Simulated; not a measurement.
# CH2Ga (doublet): correlated methods under varied settings

What do other methods and options give for CH2Ga (doublet) at this geometry, and how long do they take?

Method: the settings change from run to run; program: unnamed code, Gaussian basis.

26 further runs of the same task are left out: 4 for a known fault of the program, 8 that didn't finish, 14 set aside as unsound or not needed.

**1. What is computed**

The geometry is a PBE0/def2-TZVP stationary point (not a proven minimum). No spin-orbit coupling is included. The filled d shell of Ga may be among the frozen orbitals whatever the setting's name suggests; the logs give the count.

4 atoms, charge 0, spin multiplicity 2.

Atoms are counted from 1 here; the program's logs count them from 0.

Bond lengths: C1–Ga2 2.015 Å, C1–H3 1.094 Å, C1–H4 1.094 Å. Angles: Ga2–C1–H3 124.7°, Ga2–C1–H4 124.7°, H3–C1–H4 110.7°.

**2. HF/cc-pVDZ**

in.yaml

```yaml
crystal:
  periodic: [false, false, false]
  atoms:
    - {symbol: C, position_ang: [0.000000, 0.000000, 1.662466]}
    - {symbol: Ga, position_ang: [0.000000, 0.000000, -0.352437]}
    - {symbol: H, position_ang: [0.000000, -0.899709, 2.284663]}
    - {symbol: H, position_ang: [0.000000, 0.899710, 2.284663]}
basis:
  gaussian: {orbitals: cc-pVDZ}
magnetization: {spin_polarized: true, initial_magnetization: 1}
hamiltonian: {xc: hf}
output: {forces: true, orbitals: {seedname: orbitals}}
```

Run with:

```
> dft run in.yaml --threads 1 --pin off --events-out ev --progress --plain --max-ram 2393MiB
```

What it wrote:

```text
Functional definition: HF
  name "HF"
  cite "Fock, Z. Phys. 61, 126 (1930) doi:10.1007/BF01340294"
  parent pbe
  exchange = exact_x
  correlation = 0
543 factors; integrals over basis functions are off by at most 1.2e-3 eV
mean field evaluation 1: about -53388.0886 eV, gradient 2.2e1 eV
mean field evaluation 2: about -53388.1081 eV, gradient 2.2e1 eV
mean field evaluation 4: about -53391.8896 eV, gradient 2.4e0 eV
mean field evaluation 8: about -53392.0209 eV, gradient 4.6e-1 eV
mean field evaluation 16: about -53392.3083 eV, gradient 1.2e-3 eV
mean field evaluation 32: about -53388.0886 eV, gradient 2.2e1 eV
mean field evaluation 64: about -53393.2742 eV, gradient 2.8e0 eV
mean field evaluation 96: about -53391.2969 eV, gradient 4.9e0 eV
mean field evaluation 128: about -53391.5917 eV, gradient 7.1e-1 eV
mean field evaluation 160: about -53389.2621 eV, gradient 2.8e0 eV
mean field evaluation 192: about -53392.4249 eV, gradient 6.2e-2 eV
mean field -53393.91594599 eV, -1962.1902193190 hartree, gradient 4.0e-6 eV, S^2 0.761448; 9 other end points of the search recorded, 0 dependent functions left out
the calculation of the forces begins
reference -53393.91594599 eV, -1962.1902193190 hartree; 20, 19 occupied and 31, 32 virtual orbitals, 543 factors
Total energy: -53393.91594599 eV, -1962.1902193190 hartree
Atom 0 at     0.000000     0.000000     1.662466 Å, force     0.000000     0.000000     0.144337 eV/Å
Atom 1 at     0.000000     0.000000    -0.352437 Å, force    -0.000000    -0.000000    -0.142787 eV/Å
Atom 2 at     0.000000    -0.899709     2.284663 Å, force     0.000000    -0.026840    -0.000775 eV/Å
Atom 3 at     0.000000     0.899710     2.284663 Å, force     0.000000     0.026840    -0.000775 eV/Å
Dipole moment:    -0.000000     0.000000     0.180466 e Å
```

Wall time 6 s (1 thread of Arm Neoverse N1, shared host).

From the report: ⟨S²⟩ of the determinant 0.761 (pure doublet: 0.75).

**3. CASSCF(1,2)/cc-pVDZ**

Changes to in.yaml since step 2:

```diff
@@ -9,4 +9,4 @@
   gaussian: {orbitals: cc-pVDZ}
-magnetization: {spin_polarized: true, initial_magnetization: 1}
-hamiltonian: {xc: hf}
-output: {forces: true, orbitals: {seedname: orbitals}}
+magnetization: {spin_polarized: false, initial_magnetization: 1}
+correlation: {active_space: {window: {electrons: 1, orbitals: 2}, states: [{multiplicity: 2, weights: [1, 1]}], root: 1}}
+output: {forces: true}
```

Launched as before.

What it wrote:

```text
Functional definition: HF
  name "HF"
  cite "Fock, Z. Phys. 61, 126 (1930) doi:10.1007/BF01340294"
  parent pbe
  exchange = exact_x
  correlation = 0
981 factors; integrals over basis functions are off by at most 2.0e-7 eV
mean field evaluation 1: about -53388.1139 eV, gradient 2.9e1 eV
mean field evaluation 2: about -53388.1346 eV, gradient 2.9e1 eV
mean field evaluation 4: about -53393.3643 eV, gradient 9.1e0 eV
mean field evaluation 8: about -53393.8183 eV, gradient 3.3e-1 eV
mean field evaluation 16: about -53388.1139 eV, gradient 2.9e1 eV
mean field evaluation 32: about -53391.7893 eV, gradient 2.8e-2 eV
mean field evaluation 64: about -53388.3958 eV, gradient 3.6e1 eV
mean field -53393.81958938 eV, -1962.1866782788 hartree, gradient 2.5e-6 eV, S^2 0.750000; 3 other end points of the search recorded, 0 dependent functions left out
reference -53393.81958938 eV, -1962.1866782788 hartree; 20, 19 occupied and 31, 32 virtual orbitals, 981 factors
state -53393.46140368 eV, -1962.1735151973 hartree
state -53389.64618471 eV, -1962.0333084860 hartree
the calculation of the forces begins
Total energy: -53389.64618471 eV, -1962.0333084860 hartree
Atom 0 at     0.000000     0.000000     1.662466 Å, force     0.000000     0.000000     3.092952 eV/Å
Atom 1 at     0.000000     0.000000    -0.352437 Å, force    -0.000000    -0.000000    -3.664528 eV/Å
Atom 2 at     0.000000    -0.899709     2.284663 Å, force    -0.000000     0.043911     0.285788 eV/Å
Atom 3 at     0.000000     0.899710     2.284663 Å, force    -0.000000    -0.043911     0.285788 eV/Å
Dipole moment:     0.000000     0.000000     1.461954 e Å
```

Run time: 7 s. Hardware: 1 thread of Arm Neoverse N1, shared host.

From the report: 2 determinants; active occupations (of the averaged states) 0.50, 0.50.

**4. CASSCF(3,4)/cc-pVDZ**

Changes to in.yaml since step 3:

```diff
@@ -10,3 +10,4 @@
 magnetization: {spin_polarized: false, initial_magnetization: 1}
-correlation: {active_space: {window: {electrons: 1, orbitals: 2}, states: [{multiplicity: 2, weights: [1, 1]}], root: 1}}
-output: {forces: true}
+correlation: {active_space: {window: {electrons: 3, orbitals: 4}}}
+accuracy: high
+scf: {lower_state_search: off}
```

Launched as before.

What it wrote:

```text
Functional definition: HF
  name "HF"
  cite "Fock, Z. Phys. 61, 126 (1930) doi:10.1007/BF01340294"
  parent pbe
  exchange = exact_x
  correlation = 0
these checks for a lower state are left out or cut short: stability, starts, cluster_reference, orbital_swaps, neighbouring_geometries, increment
1078 factors; integrals over basis functions are off by at most 4.4e-9 eV
mean field evaluation 1: about -53388.1108 eV, gradient 2.9e1 eV
mean field evaluation 2: about -53388.1355 eV, gradient 2.9e1 eV
mean field evaluation 4: about -53393.3642 eV, gradient 9.1e0 eV
mean field evaluation 8: about -53393.8183 eV, gradient 3.3e-1 eV
mean field evaluation 16: about -53393.8196 eV, gradient 1.5e-8 eV
mean field -53393.81958942 eV, -1962.1866782803 hartree, gradient 1.5e-8 eV, S^2 0.750000; 0 other end points of the search recorded, 0 dependent functions left out
reference -53393.81958942 eV, -1962.1866782803 hartree; 20, 19 occupied and 31, 32 virtual orbitals, 1078 factors
state -53394.55878661 eV, -1962.2138432761 hartree
Total energy: -53394.55878661 eV, -1962.2138432761 hartree
Checks for a lower state left out: stability, starts, cluster_reference, orbital_swaps, neighbouring_geometries, increment
```

It took 2.6 s on 1 thread of Arm Neoverse N1, shared host.

From the report: 24 determinants; active occupations 1.90, 1.00, 0.05, 0.05.

**5. NEVPT2(3,3)/cc-pVDZ**

Changes to in.yaml since step 4:

```diff
@@ -10,4 +10,3 @@
 magnetization: {spin_polarized: false, initial_magnetization: 1}
-correlation: {active_space: {window: {electrons: 3, orbitals: 4}}}
-accuracy: high
-scf: {lower_state_search: off}
+correlation: {method: sc_nevpt2, electrons: outside_noble_gas, active_space: {window: {electrons: 3, orbitals: 3}, states: [{multiplicity: 2, weights: [1, 0.5, 1]}, {multiplicity: 4, weights: [1]}]}}
+output: {forces: true}
```

The command is unchanged.

What it wrote:

```text
Functional definition: HF
  name "HF"
  cite "Fock, Z. Phys. 61, 126 (1930) doi:10.1007/BF01340294"
  parent pbe
  exchange = exact_x
  correlation = 0
981 factors; integrals over basis functions are off by at most 2.0e-7 eV
mean field evaluation 1: about -53388.1139 eV, gradient 2.9e1 eV
mean field evaluation 2: about -53388.1346 eV, gradient 2.9e1 eV
mean field evaluation 4: about -53393.3643 eV, gradient 9.1e0 eV
mean field evaluation 8: about -53393.8183 eV, gradient 3.3e-1 eV
mean field evaluation 16: about -53388.1139 eV, gradient 2.9e1 eV
mean field evaluation 32: about -53391.7893 eV, gradient 2.8e-2 eV
mean field evaluation 64: about -53388.3958 eV, gradient 3.6e1 eV
mean field -53393.81958938 eV, -1962.1866782788 hartree, gradient 2.5e-6 eV, S^2 0.750000; 3 other end points of the search recorded, 0 dependent functions left out
reference -53393.81958938 eV, -1962.1866782788 hartree; 20, 19 occupied and 31, 32 virtual orbitals, 981 factors
state -53393.72774879 eV, -1962.1833031995 hartree
state -53391.23226359 eV, -1962.0915958100 hartree
state -53390.81329821 eV, -1962.0761991161 hartree
state -53393.72774879 eV, -1962.1833031995 hartree; corrected -53398.30996181 eV, -1962.3516964220 hartree
state -53391.23226359 eV, -1962.0915958100 hartree; corrected -53395.93483748 eV, -1962.2644122130 hartree
state -53390.81329821 eV, -1962.0761991161 hartree; corrected -53397.74436837 eV, -1962.3309112464 hartree
state -53391.82650478 eV, -1962.1134337707 hartree
state -53391.82650478 eV, -1962.1134337707 hartree; corrected -53396.31506053 eV, -1962.2783851523 hartree
state -53393.87612354 eV, -1962.1887558711 hartree
state -53391.87589731 eV, -1962.1152489128 hartree
state -53389.87757136 eV, -1962.0418117886 hartree
state -53393.87612354 eV, -1962.1887558711 hartree; corrected -53398.30054830 eV, -1962.3513504819 hartree
state -53391.87589731 eV, -1962.1152489128 hartree; corrected -53396.39839317 eV, -1962.2814475702 hartree
state -53389.87757136 eV, -1962.0418117886 hartree; corrected -53394.92659177 eV, -1962.2273598664 hartree
state -53391.98853775 eV, -1962.1193883725 hartree
state -53391.98853775 eV, -1962.1193883725 hartree; corrected -53396.18477226 eV, -1962.2735971466 hartree
state -53393.72774879 eV, -1962.1833031995 hartree; corrected -53398.30996181 eV, -1962.3516964220 hartree
state -53391.23226359 eV, -1962.0915958100 hartree; corrected -53395.93483748 eV, -1962.2644122130 hartree
state -53390.81329821 eV, -1962.0761991161 hartree; corrected -53397.74436837 eV, -1962.3309112464 hartree
state -53391.82650478 eV, -1962.1134337707 hartree; corrected -53396.31506053 eV, -1962.2783851523 hartree
the orbitals are reached from a further start. From the first start the search ends at -53391.90717118 eV, -1962.1163982062 hartree
the calculation of the forces begins
Total energy: -53397.23908841 eV, -1962.3123425506 hartree
Atom 0 at     0.000000     0.000000     1.662466 Å, force     0.000000     0.000000     0.086816 eV/Å
Atom 1 at     0.000000     0.000000    -0.352437 Å, force    -0.000000     0.000000     0.377305 eV/Å
Atom 2 at     0.000000    -0.899709     2.284663 Å, force    -0.000000    -0.548263    -0.232060 eV/Å
Atom 3 at     0.000000     0.899710     2.284663 Å, force    -0.000000     0.548263    -0.232060 eV/Å
Dipole moment:     0.000000     0.000000     0.008007 e Å
```

Wall time 16 s (1 thread of Arm Neoverse N1, shared host).

From the report: 2 determinants; active occupations (of the averaged states) 1.29, 1.27, 0.44.

**6. BCCD(T) on ROHF/cc-pVDZ**

Changes to in.yaml since step 5:

```diff
@@ -10,3 +10,3 @@
 magnetization: {spin_polarized: false, initial_magnetization: 1}
-correlation: {method: sc_nevpt2, electrons: outside_noble_gas, active_space: {window: {electrons: 3, orbitals: 3}, states: [{multiplicity: 2, weights: [1, 0.5, 1]}, {multiplicity: 4, weights: [1]}]}}
-output: {forces: true}
+correlation: {method: bccd_t, electrons: outside_noble_gas}
+accuracy: high
```

Same command.

What it wrote:

```text
Functional definition: HF
  name "HF"
  cite "Fock, Z. Phys. 61, 126 (1930) doi:10.1007/BF01340294"
  parent pbe
  exchange = exact_x
  correlation = 0
1078 factors; integrals over basis functions are off by at most 4.4e-9 eV
mean field evaluation 1: about -53388.1108 eV, gradient 2.9e1 eV
mean field evaluation 2: about -53388.1355 eV, gradient 2.9e1 eV
mean field evaluation 4: about -53393.3642 eV, gradient 9.1e0 eV
mean field evaluation 8: about -53393.8183 eV, gradient 3.3e-1 eV
mean field evaluation 16: about -53393.8196 eV, gradient 1.5e-8 eV
mean field evaluation 32: about -53391.7893 eV, gradient 3.0e-5 eV
mean field evaluation 64: about -53391.7893 eV, gradient 2.8e-2 eV
mean field evaluation 96: about -53391.7893 eV, gradient 2.8e-3 eV
mean field evaluation 128: about -53383.9257 eV, gradient 3.0e-4 eV
mean field evaluation 160: about -53393.8196 eV, gradient 2.8e-4 eV
mean field evaluation 192: about -53386.8048 eV, gradient 2.0e-1 eV
mean field evaluation 224: about -53388.0955 eV, gradient 1.2e-3 eV
mean field evaluation 256: about -53387.0871 eV, gradient 3.1e-1 eV
mean field evaluation 288: about -53389.9321 eV, gradient 2.5e-2 eV
mean field -53393.81958942 eV, -1962.1866782803 hartree, gradient 1.5e-8 eV, S^2 0.750000; 3 other end points of the search recorded, 0 dependent functions left out
mean field evaluation 320: about -53392.3071 eV, gradient 1.5e-1 eV
mean field evaluation 352: about -53393.9079 eV, gradient 1.3e-1 eV
mean field evaluation 384: about -53392.2472 eV, gradient 8.9e-1 eV
mean field evaluation 416: about -53390.0183 eV, gradient 6.5e-1 eV
determinant -53393.81958942 eV, -1962.1866782803 hartree, with singles and doubles -53399.14735726 eV, -1962.3824701373 hartree
determinant -53391.78932315 eV, -1962.1120673710 hartree, with singles and doubles -53397.80251412 eV, -1962.3330480636 hartree
15 core orbitals not correlated: weight in the atoms' cores, before any rotation towards them, 0.995 or more for the frozen orbitals, at most 0.004 for the correlated occupied ones
reference -53393.81958942 eV, -1962.1866782803 hartree; 5, 4 occupied and 31, 32 virtual orbitals, 1078 factors
second order -4.41160819 eV of doubles, -0.05678620 eV of singles
cycle   1  -5.32493297 eV  change    2.8e-3 eV  update   2.8e-3
cycle   2  -5.32435961 eV  change    5.7e-4 eV  update   1.1e-3
cycle   3  -5.32372305 eV  change    6.4e-4 eV  update   5.3e-4
cycle   4  -5.32376737 eV  change   -4.4e-5 eV  update   1.6e-4
cycle   5  -5.32379085 eV  change   -2.3e-5 eV  update   4.8e-5
cycle   6  -5.32379197 eV  change   -1.1e-6 eV  update   1.7e-5
cycle   7  -5.32379414 eV  change   -2.2e-6 eV  update   7.2e-6
cycle   8  -5.32379233 eV  change    1.8e-6 eV  update   2.6e-6
cycle   9  -5.32379171 eV  change    6.3e-7 eV  update   9.6e-7
cycle  10  -5.32379156 eV  change    1.5e-7 eV  update   3.8e-7
cycle  11  -5.32379169 eV  change   -1.2e-7 eV  update   1.6e-7
cycle  12  -5.32379168 eV  change    5.7e-9 eV  update   6.1e-8
cycle  13  -5.32379166 eV  change    2.0e-8 eV  update   3.4e-8
cycle  14  -5.32379166 eV  change   5.7e-10 eV  update   1.8e-8
cycle  15  -5.32379151 eV  change    1.5e-7 eV  update   7.6e-8
cycle  16  -5.32379151 eV  change   -4.9e-9 eV  update   2.6e-8
cycle  17  -5.32379152 eV  change   -4.3e-9 eV  update   8.2e-9
cycle  18  -5.32379152 eV  change   -2.1e-9 eV  update   3.0e-9
cycle  19  -5.32379152 eV  change   2.1e-10 eV  update   1.1e-9
perturbative correction -0.13629439 eV, -0.0050087266 hartree
Total energy: -53399.27967533 eV, -1962.3873327365 hartree
```

Run time: 15 s. Hardware: 1 thread of Arm Neoverse N1, shared host.

From the report: correlation -5.4601 eV; largest double amplitude 0.09.

**7. CCSD on UHF/6-31G**

Changes to in.yaml since step 6:

```diff
@@ -8,5 +8,5 @@
 basis:
-  gaussian: {orbitals: cc-pVDZ}
-magnetization: {spin_polarized: false, initial_magnetization: 1}
-correlation: {method: bccd_t, electrons: outside_noble_gas}
-accuracy: high
+  gaussian: {orbitals: 6-31G}
+magnetization: {spin_polarized: true, initial_magnetization: 1}
+correlation: {method: ccsd, electrons: outside_noble_gas, diis_vectors: 4}
+output: {forces: true}
```

The command is unchanged.

What it wrote:

```text
Functional definition: HF
  name "HF"
  cite "Fock, Z. Phys. 61, 126 (1930) doi:10.1007/BF01340294"
  parent pbe
  exchange = exact_x
  correlation = 0
443 factors; integrals over basis functions are off by at most 2.8e-4 eV
mean field evaluation 1: about -53384.5766 eV, gradient 1.2e1 eV
mean field evaluation 2: about -53384.6010 eV, gradient 1.2e1 eV
mean field evaluation 4: about -53385.5420 eV, gradient 1.2e0 eV
mean field evaluation 8: about -53385.5677 eV, gradient 1.1e-1 eV
mean field evaluation 16: about -53385.3820 eV, gradient 4.5e0 eV
mean field evaluation 32: about -53383.7077 eV, gradient 7.3e-6 eV
mean field evaluation 64: about -53384.1230 eV, gradient 1.7e-1 eV
mean field evaluation 96: about -53385.5344 eV, gradient 4.8e-1 eV
mean field evaluation 128: about -53384.1231 eV, gradient 1.1e0 eV
mean field evaluation 160: about -53383.7073 eV, gradient 2.7e-1 eV
mean field evaluation 192: about -53383.9698 eV, gradient 5.9e-2 eV
mean field evaluation 224: about -53382.7899 eV, gradient 1.2e-1 eV
mean field evaluation 256: about -53382.2920 eV, gradient 4.2e-4 eV
mean field evaluation 288: about -53383.6910 eV, gradient 6.2e-1 eV
mean field evaluation 320: about -53382.7889 eV, gradient 5.3e-2 eV
mean field evaluation 352: about -53379.5420 eV, gradient 9.4e0 eV
mean field evaluation 384: about -53377.7277 eV, gradient 1.7e1 eV
mean field evaluation 416: about -53385.2265 eV, gradient 2.8e0 eV
mean field evaluation 448: about -53385.2298 eV, gradient 2.0e0 eV
mean field evaluation 480: about -53382.7859 eV, gradient 3.2e-1 eV
mean field evaluation 512: about -53382.8990 eV, gradient 3.5e0 eV
mean field evaluation 544: about -53379.4333 eV, gradient 1.3e1 eV
mean field evaluation 576: about -53381.5576 eV, gradient 9.3e-4 eV
mean field evaluation 608: about -53380.7897 eV, gradient 9.4e0 eV
mean field evaluation 640: about -53383.6562 eV, gradient 1.5e0 eV
mean field evaluation 672: about -53384.1312 eV, gradient 5.7e-3 eV
mean field evaluation 704: about -53384.1312 eV, gradient 8.2e-4 eV
mean field evaluation 736: about -53382.7890 eV, gradient 3.3e-3 eV
mean field evaluation 768: about -53380.5360 eV, gradient 1.8e-3 eV
mean field evaluation 800: about -53382.2499 eV, gradient 1.8e-1 eV
mean field -53385.56804420 eV, -1961.8834395867 hartree, gradient 3.3e-6 eV, S^2 0.761719; 16 other end points of the search recorded, 0 dependent functions left out
determinant -53385.56804420 eV, -1961.8834395867 hartree, with singles and doubles -53389.00656827 eV, -1962.0098030154 hartree
determinant -53384.13120019 eV, -1961.8306365432 hartree, with singles and doubles -53387.76908432 eV, -1961.9643263193 hartree
determinant -53383.97002136 eV, -1961.8247133304 hartree, with singles and doubles -53387.76901998 eV, -1961.9643239547 hartree
determinant -53383.70772899 eV, -1961.8150742637 hartree, with singles and doubles -53386.68526429 eV, -1961.9244966676 hartree
determinant -53383.64313644 eV, -1961.8127005312 hartree, with singles and doubles -53387.83331016 eV, -1961.9666865753 hartree
determinant -53383.26782760 eV, -1961.7989081859 hartree, with singles and doubles -53386.52443614 eV, -1961.9185863423 hartree
determinant -53382.78904310 eV, -1961.7813131798 hartree, with singles and doubles -53386.38558032 eV, -1961.9134834850 hartree
determinant -53382.29200819 eV, -1961.7630474840 hartree, with singles and doubles -53385.88003892 eV, -1961.8949051813 hartree
15 core orbitals not correlated: weight in the atoms' cores, before any rotation towards them, 0.987 or more for the frozen orbitals, at most 0.009 for the correlated occupied ones
reference -53385.56804420 eV, -1961.8834395867 hartree; 5, 4 occupied and 22, 23 virtual orbitals, 443 factors
second order -2.72812366 eV of doubles, -0.00000000 eV of singles
cycle   1  -3.43863668 eV  change   -1.1e-4 eV  update   5.6e-4
cycle   2  -3.43881664 eV  change   -1.8e-4 eV  update   3.8e-4
cycle   3  -3.43886208 eV  change   -4.5e-5 eV  update   1.4e-4
cycle   4  -3.43887582 eV  change   -1.4e-5 eV  update   5.8e-5
cycle   5  -3.43891801 eV  change   -4.2e-5 eV  update   1.3e-5
cycle   6  -3.43892964 eV  change   -1.2e-5 eV  update   4.6e-6
cycle   7  -3.43892984 eV  change   -2.0e-7 eV  update   2.1e-6
cycle   8  -3.43892701 eV  change    2.8e-6 eV  update   1.1e-6
cycle   9  -3.43892639 eV  change    6.2e-7 eV  update   2.4e-7
cycle  10  -3.43892628 eV  change    1.1e-7 eV  update   1.1e-7
the calculation of the forces begins
Total energy: -53389.00697048 eV, -1962.0098177965 hartree
Atom 0 at     0.000000     0.000000     1.662466 Å, force     0.000000    -0.000002     0.007166 eV/Å
Atom 1 at     0.000000     0.000000    -0.352437 Å, force    -0.000000     0.000000    -0.257254 eV/Å
Atom 2 at     0.000000    -0.899709     2.284663 Å, force     0.000000    -0.333095     0.125045 eV/Å
Atom 3 at     0.000000     0.899710     2.284663 Å, force    -0.000000     0.333097     0.125043 eV/Å
Dipole moment:    -0.000000    -0.000000     0.175702 e Å
```

Wall time 12 s (1 thread of Arm Neoverse N1, shared host).

From the report: ⟨S²⟩ of the determinant 0.762 (pure doublet: 0.75); correlation -3.4389 eV; T1 0.016; largest double amplitude 0.08.

**8. All runs side by side**

Where basis and cores are those of an earlier UCCSDT(Q)/cc-pVDZ run (-53399.3101 eV), and the state is the same kind, the miss against it is given.

```
                                             level         correlated  functions  energy (eV)  from UCCSDT(Q) (meV)   time
                                        HF/cc-pVDZ                            51  -53393.9159                5394.2    6 s
CASSCF(1,2)/cc-pVDZ (excited root 1 of an average)                            51  -53389.6462                          7 s
                               CASSCF(3,4)/cc-pVDZ                            51  -53394.5588                4751.3  2.6 s
      NEVPT2(3,3)/cc-pVDZ (mean of several states)  outside noble gas         51  -53397.2391                         16 s
                           BCCD(T) on ROHF/cc-pVDZ  outside noble gas         51  -53399.2797                  30.5   15 s
                                 CCSD on UHF/6-31G  outside noble gas         42  -53389.0070                         12 s
```

**9. Results**

| quantity | value |
| --- | --- |
| runs | 6 |
| quickest | CASSCF(3,4)/cc-pVDZ, 2.6 s |
| slowest | NEVPT2(3,3)/cc-pVDZ (mean of several states), 16 s |

**Reading.** Total energies in different bases, with other cores or another treatment of relativity can't be set against each other. NEVPT2(3,3)/cc-pVDZ (mean of several states) took 6 times as long as CASSCF(3,4)/cc-pVDZ; the jobs differ in more than the method. Hartree-Fock, CASSCF and CASCI lack dynamic correlation by design.
